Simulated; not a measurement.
**C₃H₁₀BNSi: single points with varied inputs**

How do the results and run time of C₃H₁₀BNSi respond when the settings are drawn wide?

Method: the settings change from run to run; program: unnamed code, Gaussian basis.

### Step 1. The geometry

An earlier PBE0-D4 in a triple-zeta def2 set relaxation fixed the geometry.

SMILES `BN(C=C)[SiH2]C`, 16 atoms, charge 0, spin multiplicity 1.

Atoms are counted from 1 here; the program's logs count them from 0.

Bond lengths: B1–N2 1.407 Å, B1–H7 1.195 Å, B1–H8 1.198 Å, N2–C3 1.404 Å, N2–Si5 1.773 Å, C3–C4 1.329 Å, C3–H9 1.086 Å, C4–H10 1.081 Å, C4–H11 1.083 Å, Si5–C6 1.863 Å, Si5–H12 1.487 Å, Si5–H13 1.480 Å, C6–H14 1.092 Å, C6–H15 1.093 Å, C6–H16 1.091 Å. Angles: N2–B1–H7 119.4°, N2–B1–H8 119.0°, H7–B1–H8 121.6°, B1–N2–C3 119.6°, B1–N2–Si5 120.4°, C3–N2–Si5 120.0°, N2–C3–C4 126.7°, N2–C3–H9 113.2°, C4–C3–H9 120.1°, C3–C4–H10 119.6°, C3–C4–H11 123.3°, H10–C4–H11 117.1°, N2–Si5–C6 111.2°, N2–Si5–H12 108.5°, N2–Si5–H13 106.2°, C6–Si5–H12 110.5°, C6–Si5–H13 111.0°, H12–Si5–H13 109.3° and more.

### Step 2. B2GP-PLYP/aug-pcseg-2

The input, in.yaml:

```yaml
crystal:
  periodic: [false, false, false]
  atoms:
    - {symbol: B, position_ang: [-0.673453, -1.891573, 1.022790]}
    - {symbol: N, position_ang: [0.051721, -0.837109, 0.438013]}
    - {symbol: C, position_ang: [1.022465, -1.119608, -0.535743]}
    - {symbol: C, position_ang: [1.799847, -0.241332, -1.161411]}
    - {symbol: Si, position_ang: [-0.292565, 0.843278, 0.885010]}
    - {symbol: C, position_ang: [-1.166989, 1.740692, -0.493103]}
    - {symbol: H, position_ang: [-1.503457, -1.646911, 1.846786]}
    - {symbol: H, position_ang: [-0.444067, -3.015234, 0.676466]}
    - {symbol: H, position_ang: [1.105968, -2.178539, -0.762618]}
    - {symbol: H, position_ang: [2.515321, -0.588810, -1.894023]}
    - {symbol: H, position_ang: [1.769628, 0.824257, -0.967599]}
    - {symbol: H, position_ang: [0.992015, 1.516371, 1.213557]}
    - {symbol: H, position_ang: [-1.137933, 0.783166, 2.098673]}
    - {symbol: H, position_ang: [-2.135617, 1.277348, -0.694250]}
    - {symbol: H, position_ang: [-1.340718, 2.782744, -0.211777]}
    - {symbol: H, position_ang: [-0.585264, 1.728759, -1.416468]}
basis:
  gaussian: {orbitals: aug-pcseg-2}
hamiltonian: {xc: {name: B2GP-PLYP}}
```

Command:

```sh
dft run in.yaml --threads 4 --pin off --events-out ev --progress --plain --max-ram 11315MiB
```

Output:

```text
Functional definition: B2GP-PLYP
  name "B2GP-PLYP"
  cite "Karton, Tarnopolsky, Lamère, Schatz & Martin, J. Phys. Chem. A 112, 12868 (2008) doi:10.1021/jp801805p"
  cite "Becke, Phys. Rev. A 38, 3098 (1988) doi:10.1103/PhysRevA.38.3098"
  cite "Lee, Yang & Parr, Phys. Rev. B 37, 785 (1988) doi:10.1103/PhysRevB.37.785"
  parameter a = 0.65
  parameter c = 0.36
  exchange = (1 - a)*b88_x + a*exact_x
  correlation = (1 - c)*lyp_c + c*(mp2_os + mp2_ss)
3067 factors; integrals over basis functions are off by at most 8.3e-4 eV
mean field evaluation 1: about -13292.2352 eV, gradient 5.8e1 eV
mean field evaluation 2: about -13292.3898 eV, gradient 5.8e1 eV
mean field evaluation 4: about -13300.0107 eV, gradient 7.8e0 eV
mean field evaluation 8: about -13300.1453 eV, gradient 9.6e-2 eV
mean field evaluation 16: about -13300.1453 eV, gradient 8.4e-5 eV
mean field -13300.14534700 eV, -488.7713263398 hartree, gradient 5.1e-6 eV, S^2 0.000000; 0 other end points of the search recorded, 0 dependent functions left out
10 core orbitals not correlated: weight in the atoms' cores, before any rotation towards them, 1.000 or more for the frozen orbitals, at most 0.000 for the correlated occupied ones
reference -13300.14552503 eV, -488.7713328825 hartree; 17, 17 occupied and 483, 483 virtual orbitals, 3067 factors
second order -29.54411172 eV of doubles, -0.00000000 eV of singles
Total energy: -13310.78140525 eV, -489.1621942714 hartree
```

Run time: 45 s. Hardware: 4 threads of Arm Neoverse V2, shared host; peak memory 3.4 GiB.

### Step 3. HSE06/6-31++G**

Options: a grid of angular degree 11, the search for lower states set to full.

in.yaml: that of step 2 with these lines changed.

```diff
@@ -20,3 +20,5 @@
 basis:
-  gaussian: {orbitals: aug-pcseg-2}
-hamiltonian: {xc: {name: B2GP-PLYP}}
+  gaussian: {orbitals: "6-31++G**", final_grid: {core_spheres: 5, valence_spheres: 4, degree: 11}}
+hamiltonian: {xc: {name: HSE06}}
+scf: {lower_state_search: full}
+output: {forces: true}
```

Launched as before.

Output, shortened:

```text
Functional definition: HSE06
  name "HSE06"
  cite "Heyd, Scuseria & Ernzerhof, J. Chem. Phys. 118, 8207 (2003) doi:10.1063/1.1564060"
  cite "Krukau, Vydrov, Izmaylov & Scuseria, J. Chem. Phys. 125, 224106 (2006) doi:10.1063/1.2404663"
  cite "Heyd & Scuseria, J. Chem. Phys. 120, 7274 (2004) doi:10.1063/1.1668634"
  cite "Ernzerhof & Perdew, J. Chem. Phys. 109, 3313 (1998) doi:10.1063/1.476928"
  cite "Perdew, Burke & Ernzerhof, Phys. Rev. Lett. 77, 3865 (1996) doi:10.1103/PhysRevLett.77.3865"
  parent pbe
[...]
  # The whole range is PBE's own exchange, as in plane waves. The composition of these papers is wPBEh.
[...]
1605 factors; integrals over basis functions are off by at most 1.2e-3 eV
184 factors; integrals over basis functions are off by at most 7.2e-7 eV
[...]
Atom 6 at    -1.503457    -1.646911     1.846786 Å, force    -0.025028    -0.013382     0.017792 eV/Å
Atom 7 at    -0.444067    -3.015234     0.676466 Å, force     0.045805    -0.003636    -0.016103 eV/Å
Atom 8 at     1.105968    -2.178539    -0.762618 Å, force    -0.085758    -0.151227     0.020933 eV/Å
Atom 9 at     2.515321    -0.588810    -1.894023 Å, force     0.069536    -0.068478    -0.077584 eV/Å
Atom 10 at     1.769628     0.824257    -0.967599 Å, force     0.009050     0.136869     0.010647 eV/Å
Atom 11 at     0.992015     1.516371     1.213557 Å, force     0.032507     0.036854     0.054517 eV/Å
Atom 12 at    -1.137933     0.783166     2.098673 Å, force    -0.019395    -0.005025     0.015123 eV/Å
Atom 13 at    -2.135617     1.277348    -0.694250 Å, force    -0.115890     0.000495    -0.060384 eV/Å
Atom 14 at    -1.340718     2.782744    -0.211777 Å, force    -0.031917     0.091943     0.054553 eV/Å
Atom 15 at    -0.585264     1.728759    -1.416468 Å, force     0.116470    -0.053497    -0.012106 eV/Å
Dipole moment:    -0.013974     0.236979    -0.173905 e Å
```

Run time: 2.8 s. Hardware: 4 threads of Arm Neoverse V2, shared host.

Largest force 0.390 eV/Å, dipole 1.41 D.

### Step 4. BLYP/def2-mTZVPP

Set apart from the defaults: unrestricted orbitals, D3(BJ) with three-body dispersion.

in.yaml: that of step 3 with these lines changed.

```diff
@@ -20,5 +20,4 @@
 basis:
-  gaussian: {orbitals: "6-31++G**", final_grid: {core_spheres: 5, valence_spheres: 4, degree: 11}}
-hamiltonian: {xc: {name: HSE06}}
-scf: {lower_state_search: full}
-output: {forces: true}
+  gaussian: {orbitals: def2-mTZVPP}
+magnetization: {spin_polarized: true, initial_magnetization: 0}
+hamiltonian: {xc: {name: BLYP}, dispersion: d3bjatm}
```

Same command.

Output:

```text
Functional definition: BLYP
  name "BLYP"
  cite "Becke, Phys. Rev. A 38, 3098 (1988) doi:10.1103/PhysRevA.38.3098"
  cite "Lee, Yang & Parr, Phys. Rev. B 37, 785 (1988) doi:10.1103/PhysRevB.37.785"
  parameter beta = 0.0042
  parameter a = 0.04918
  parameter b = 0.132
  parameter c = 0.2533
  parameter d = 0.349
  exchange = b88_x(beta = beta)
  correlation = lyp_c(a = a, b = b, c = c, d = d)
1704 factors; their error is unknown
mean field evaluation 1: about -13297.4487 eV, gradient 6.8e1 eV
mean field evaluation 2: about -13246.3186 eV, gradient 1.1e2 eV
mean field evaluation 4: about -13316.9958 eV, gradient 1.4e1 eV
mean field evaluation 8: about -13317.8515 eV, gradient 1.2e-1 eV
mean field evaluation 16: about -13317.8116 eV, gradient 1.7e-3 eV
mean field -13317.81161843 eV, -489.4205498403 hartree, gradient 4.7e-5 eV, S^2 0.000000; 0 other end points of the search recorded, 0 dependent functions left out
reference -13317.81205489 eV, -489.4205658800 hartree; 27, 27 occupied and 150, 150 virtual orbitals, 1704 factors
Total energy: -13318.64296190 eV, -489.4511011493 hartree
```

It took 2.9 s on 4 threads of Arm Neoverse V2, shared host.

⟨S²⟩ 0.000.

### Step 5. wB97M-V/def2-TZVPP

This run has charge +1, multiplicity 2, atoms shaken by 0.15 Å, a grid of angular degree 47.

The input, in.yaml:

```yaml
crystal:
  periodic: [false, false, false]
  atoms:
    - {symbol: B, position_ang: [-0.726852, -1.962934, 0.972351]}
    - {symbol: N, position_ang: [0.350775, -0.726078, 0.505334]}
    - {symbol: C, position_ang: [0.870432, -1.008561, -0.546962]}
    - {symbol: C, position_ang: [1.658779, -0.249907, -1.101751]}
    - {symbol: Si, position_ang: [0.016734, 0.846793, 0.761250]}
    - {symbol: C, position_ang: [-1.284217, 1.848424, -0.436078]}
    - {symbol: H, position_ang: [-1.689165, -1.581496, 1.760990]}
    - {symbol: H, position_ang: [-0.390841, -3.049437, 0.799359]}
    - {symbol: H, position_ang: [0.983370, -2.123288, -0.629808]}
    - {symbol: H, position_ang: [2.412232, -0.543863, -1.805690]}
    - {symbol: H, position_ang: [1.487457, 0.814114, -0.841971]}
    - {symbol: H, position_ang: [1.248663, 1.355754, 0.922524]}
    - {symbol: H, position_ang: [-1.008137, 0.509294, 1.875233]}
    - {symbol: H, position_ang: [-2.062453, 1.581129, -0.712804]}
    - {symbol: H, position_ang: [-1.351469, 2.744018, -0.316378]}
    - {symbol: H, position_ang: [-0.499139, 1.992113, -1.671259]}
basis:
  gaussian: {orbitals: def2-TZVPP, final_grid: {core_spheres: 20, valence_spheres: 16, degree: 47}}
total_charge: 1
magnetization: {spin_polarized: true, initial_magnetization: 1}
hamiltonian: {xc: {name: wB97M-V}}
output: {forces: true}
```

Launched as before.

Output:

```text
Functional definition: wB97M-V
  name "wB97M-V"
  cite "Mardirossian & Head-Gordon, J. Chem. Phys. 144, 214110 (2016) doi:10.1063/1.4952647"
  cite "Becke, J. Chem. Phys. 107, 8554 (1997) doi:10.1063/1.475007"
  cite "Vydrov & Van Voorhis, J. Chem. Phys. 133, 244103 (2010) doi:10.1063/1.3521275"
  # Of w^i u^j: cxij and so on, Table III.
  parameter omega = 0.3/bohr
  parameter cx = 0.15
  parameter cx01 = 1.007
  parameter cx10 = 0.259
  parameter css00 = 0.443
  parameter css04 = -1.437
  parameter css10 = -4.535
  parameter css20 = -3.390
  parameter css43 = 4.278
  parameter cos00 = 1.000
  parameter cos10 = 1.358
  parameter cos20 = 2.924
  parameter cos21 = -8.812
  parameter cos60 = -1.390
  parameter cos61 = 9.142
  parameter b = 6.0
  parameter c = 0.01
  gx(w, u) = 1 - cx + cx01*u + cx10*w
  gss(w, u) = css00 + css04*u^4 + css10*w + css20*w^2 + css43*w^4*u^3
  gos(w, u) = cos00 + cos10*w + (cos20 + cos21*u)*w^2 + (cos60 + cos61*u)*w^6
  exchange = spin_sum(e_x_unif_sr(omega)*gx(b97_w, b97_u_x)) + cx*exact_x_sr(omega) + exact_x_lr(omega)
  correlation = spin_sum(e_c_pw_mod_same_spin*gss(b97_w, b97_u_same))
      + integral(e_c_pw_mod_opposite_spin*gos(b97_w_opposite, b97_u_opposite)) + vv10(b, c)
1745 factors; their error is unknown
455 factors; integrals over basis functions are off by at most 1.4e-5 eV
mean field evaluation 1: about -13278.7127 eV, gradient 6.8e1 eV
mean field evaluation 2: about -13264.6709 eV, gradient 8.6e1 eV
mean field evaluation 4: about -13300.2028 eV, gradient 8.5e0 eV
mean field evaluation 8: about -13301.0545 eV, gradient 5.9e-1 eV
mean field evaluation 16: about -13301.0705 eV, gradient 1.2e-2 eV
mean field -13301.07045602 eV, -488.8053234695 hartree, gradient 7.6e-5 eV, S^2 0.759235; 0 other end points of the search recorded, 0 dependent functions left out
the calculation of the forces begins
reference -13301.07051703 eV, -488.8053257116 hartree; 27, 26 occupied and 310, 311 virtual orbitals, 1745 factors
Total energy: -13301.07051703 eV, -488.8053257116 hartree
Atom 0 at    -0.726852    -1.962934     0.972351 Å, force    -0.140870     3.227812     2.615012 eV/Å
Atom 1 at     0.350775    -0.726078     0.505334 Å, force    -7.392529    -4.758246     5.822612 eV/Å
Atom 2 at     0.870432    -1.008561    -0.546962 Å, force    -0.110976   -12.788847    -1.203370 eV/Å
Atom 3 at     1.658779    -0.249907    -1.101751 Å, force     6.349818     8.384820    -6.186580 eV/Å
Atom 4 at     0.016734     0.846793     0.761250 Å, force    -8.131199     5.206704     2.489057 eV/Å
Atom 5 at    -1.284217     1.848424    -0.436078 Å, force    17.866231    -5.533481    -0.863184 eV/Å
Atom 6 at    -1.689165    -1.581496     1.760990 Å, force     1.608794    -0.584064    -1.861057 eV/Å
Atom 7 at    -0.390841    -3.049437     0.799359 Å, force     0.322782    -0.544184    -0.667178 eV/Å
Atom 8 at     0.983370    -2.123288    -0.629808 Å, force    -0.207434     0.806366    -1.213484 eV/Å
Atom 9 at     2.412232    -0.543863    -1.805690 Å, force     0.152476     0.121241    -0.247533 eV/Å
Atom 10 at     1.487457     0.814114    -0.841971 Å, force     1.182074    -0.506847    -0.955234 eV/Å
Atom 11 at     1.248663     1.355754     0.922524 Å, force     2.487809     1.848308     0.802319 eV/Å
Atom 12 at    -1.008137     0.509294     1.875233 Å, force     1.336371     1.009600    -0.085925 eV/Å
Atom 13 at    -2.062453     1.581129    -0.712804 Å, force   -12.770080    -5.759480    -4.298761 eV/Å
Atom 14 at    -1.351469     2.744018    -0.316378 Å, force    -0.189233    10.553155     2.500749 eV/Å
Atom 15 at    -0.499139     1.992113    -1.671259 Å, force    -2.364035    -0.682855     3.352557 eV/Å
Dipole moment:     0.347985    -0.580185    -0.274986 e Å
```

Run time: 28 s. Hardware: 4 threads of Arm Neoverse V2, shared host; peak memory 2 GiB.

Largest force 18.723 eV/Å, ⟨S²⟩ 0.759.

### Step 6. rPW86-PBE/pcseg-2

Options: finite nuclei, rVV10 dispersion.

The input, in.yaml:

```yaml
crystal:
  periodic: [false, false, false]
  atoms:
    - {symbol: B, position_ang: [-0.673453, -1.891573, 1.022790]}
    - {symbol: N, position_ang: [0.051721, -0.837109, 0.438013]}
    - {symbol: C, position_ang: [1.022465, -1.119608, -0.535743]}
    - {symbol: C, position_ang: [1.799847, -0.241332, -1.161411]}
    - {symbol: Si, position_ang: [-0.292565, 0.843278, 0.885010]}
    - {symbol: C, position_ang: [-1.166989, 1.740692, -0.493103]}
    - {symbol: H, position_ang: [-1.503457, -1.646911, 1.846786]}
    - {symbol: H, position_ang: [-0.444067, -3.015234, 0.676466]}
    - {symbol: H, position_ang: [1.105968, -2.178539, -0.762618]}
    - {symbol: H, position_ang: [2.515321, -0.588810, -1.894023]}
    - {symbol: H, position_ang: [1.769628, 0.824257, -0.967599]}
    - {symbol: H, position_ang: [0.992015, 1.516371, 1.213557]}
    - {symbol: H, position_ang: [-1.137933, 0.783166, 2.098673]}
    - {symbol: H, position_ang: [-2.135617, 1.277348, -0.694250]}
    - {symbol: H, position_ang: [-1.340718, 2.782744, -0.211777]}
    - {symbol: H, position_ang: [-0.585264, 1.728759, -1.416468]}
basis:
  gaussian: {orbitals: pcseg-2, nuclear_model: gaussian}
hamiltonian: {xc: {name: rPW86-PBE}, dispersion: rvv10}
```

The command is unchanged.

Output, shortened:

```text
Functional definition: rPW86-PBE+rVV10
  name "rPW86-PBE+rVV10"
  cite "Murray, Lee & Langreth, J. Chem. Theory Comput. 5, 2754 (2009) doi:10.1021/ct900365q"
  cite "Perdew, Burke & Ernzerhof, Phys. Rev. Lett. 77, 3865 (1996) doi:10.1103/PhysRevLett.77.3865"
  cite "Vydrov & Van Voorhis, J. Chem. Phys. 133, 244103 (2010) doi:10.1063/1.3521275"
  cite "Sabatini, Gorni & de Gironcoli, Phys. Rev. B 87, 041108(R) (2013) doi:10.1103/PhysRevB.87.041108"
  parent "pbe"
[...]
1588 factors; their error is unknown
[...]
mean field -13337.06148388 eV, -490.1279693476 hartree, gradient 3.9e-5 eV, S^2 0.000000; 0 other end points of the search recorded, 0 dependent functions left out
reference -13337.06164549 eV, -490.1279752868 hartree; 27, 27 occupied and 297, 297 virtual orbitals, 1588 factors
Total energy: -13337.06164549 eV, -490.1279752868 hartree
```

Run time: 9 s. Hardware: 4 threads of Arm Neoverse V2, shared host.

### Step 7. PBE-QIDH/def2-TZVPP

in.yaml: that of step 6 with these lines changed.

```diff
@@ -20,3 +20,4 @@
 basis:
-  gaussian: {orbitals: pcseg-2, nuclear_model: gaussian}
-hamiltonian: {xc: {name: rPW86-PBE}, dispersion: rvv10}
+  gaussian: {orbitals: def2-TZVPP}
+hamiltonian: {xc: {name: PBE-QIDH}}
+output: {forces: true}
```

Launched as before.

Output, shortened:

```text
Functional definition: PBE-QIDH
  name "PBE-QIDH"
  cite "Brémond, Sancho-García, Pérez-Jiménez & Adamo, J. Chem. Phys. 141, 031101 (2014) doi:10.1063/1.4890314"
  cite "Perdew, Burke & Ernzerhof, Phys. Rev. Lett. 77, 3865 (1996) doi:10.1103/PhysRevLett.77.3865"
[...]
1952 factors; integrals over basis functions are off by at most 1.1e-3 eV
[...]
mean field -13298.38483089 eV, -488.7066285662 hartree, gradient 5.6e-6 eV, S^2 0.000000; 0 other end points of the search recorded, 0 dependent functions left out
10 core orbitals not correlated: weight in the atoms' cores, before any rotation towards them, 1.000 or more for the frozen orbitals, at most 0.000 for the correlated occupied ones
reference -13298.38484694 eV, -488.7066291560 hartree; 17, 17 occupied and 310, 310 virtual orbitals, 1952 factors
second order -28.90955028 eV of doubles, -0.00000000 eV of singles
[...]
Atom 6 at    -1.503457    -1.646911     1.846786 Å, force     0.093535    -0.023907    -0.091825 eV/Å
Atom 7 at    -0.444067    -3.015234     0.676466 Å, force    -0.022753     0.123755     0.034174 eV/Å
Atom 8 at     1.105968    -2.178539    -0.762618 Å, force    -0.003394     0.189891     0.029855 eV/Å
Atom 9 at     2.515321    -0.588810    -1.894023 Å, force    -0.133145     0.036169     0.131118 eV/Å
Atom 10 at     1.769628     0.824257    -0.967599 Å, force    -0.013790    -0.185630    -0.017732 eV/Å
Atom 11 at     0.992015     1.516371     1.213557 Å, force    -0.135636    -0.072994    -0.042434 eV/Å
Atom 12 at    -1.137933     0.783166     2.098673 Å, force     0.085767     0.004802    -0.130178 eV/Å
Atom 13 at    -2.135617     1.277348    -0.694250 Å, force     0.161935     0.075115     0.035929 eV/Å
Atom 14 at    -1.340718     2.782744    -0.211777 Å, force     0.027794    -0.169015    -0.045216 eV/Å
Atom 15 at    -0.585264     1.728759    -1.416468 Å, force    -0.089690    -0.002878     0.153985 eV/Å
Dipole moment:    -0.003916     0.211746    -0.171671 e Å
```

It took 28 s on 4 threads of Arm Neoverse V2, shared host; peak memory 1.3 GiB.

Largest force 0.192 eV/Å, dipole 1.31 D.

### Step 8. HF/def2-SVPD

Set apart from the defaults: density fitting with def2-universal-jkfit.

in.yaml: that of step 7 with these lines changed.

```diff
@@ -20,4 +20,4 @@
 basis:
-  gaussian: {orbitals: def2-TZVPP}
-hamiltonian: {xc: {name: PBE-QIDH}}
+  gaussian: {orbitals: def2-SVPD, fitting: {mean_field: def2-universal-jkfit}}
+hamiltonian: {xc: {name: HF}}
 output: {forces: true}
```

Same command.

Output, shortened:

```text
Functional definition: HF
  name "HF"
  cite "Fock, Z. Phys. 61, 126 (1930) doi:10.1007/BF01340294"
  parent pbe
[...]
685 factors; integrals over basis functions are off by at most 3.1e-1 eV
[...]
mean field -13260.12685238 eV, -487.3006737882 hartree, gradient 2.2e-5 eV, S^2 0.000000; 0 other end points of the search recorded, 0 dependent functions left out
[...]
reference -13260.12685238 eV, -487.3006737882 hartree; 27, 27 occupied and 177, 177 virtual orbitals, 685 factors
Total energy: -13260.12685238 eV, -487.3006737882 hartree
Atom 0 at    -0.673453    -1.891573     1.022790 Å, force     0.044890    -0.091761    -0.034013 eV/Å
Atom 1 at     0.051721    -0.837109     0.438013 Å, force    -0.036822     0.039900     0.036625 eV/Å
Atom 2 at     1.022465    -1.119608    -0.535743 Å, force     0.171908    -0.076560    -0.164375 eV/Å
[...]
Atom 6 at    -1.503457    -1.646911     1.846786 Å, force    -0.055574    -0.090818     0.036811 eV/Å
Atom 7 at    -0.444067    -3.015234     0.676466 Å, force    -0.062832    -0.080582     0.051198 eV/Å
Atom 8 at     1.105968    -2.178539    -0.762618 Å, force     0.081069     0.204054    -0.047792 eV/Å
Atom 9 at     2.515321    -0.588810    -1.894023 Å, force    -0.058127     0.018977     0.045526 eV/Å
Atom 10 at     1.769628     0.824257    -0.967599 Å, force     0.042506    -0.150193    -0.064052 eV/Å
Atom 11 at     0.992015     1.516371     1.213557 Å, force    -0.117885    -0.008405     0.007688 eV/Å
Atom 12 at    -1.137933     0.783166     2.098673 Å, force     0.043903     0.068936    -0.070167 eV/Å
Atom 13 at    -2.135617     1.277348    -0.694250 Å, force     0.004719     0.031346    -0.026274 eV/Å
Atom 14 at    -1.340718     2.782744    -0.211777 Å, force    -0.020541    -0.005249    -0.034542 eV/Å
Atom 15 at    -0.585264     1.728759    -1.416468 Å, force    -0.058107     0.019915     0.017261 eV/Å
Dipole moment:    -0.031424     0.161044    -0.134814 e Å
```

It took 0.9 s on 4 threads of Arm Neoverse V2, shared host.

Largest force 0.458 eV/Å, dipole 1.02 D.

(Part 1 of 2 ends here.)
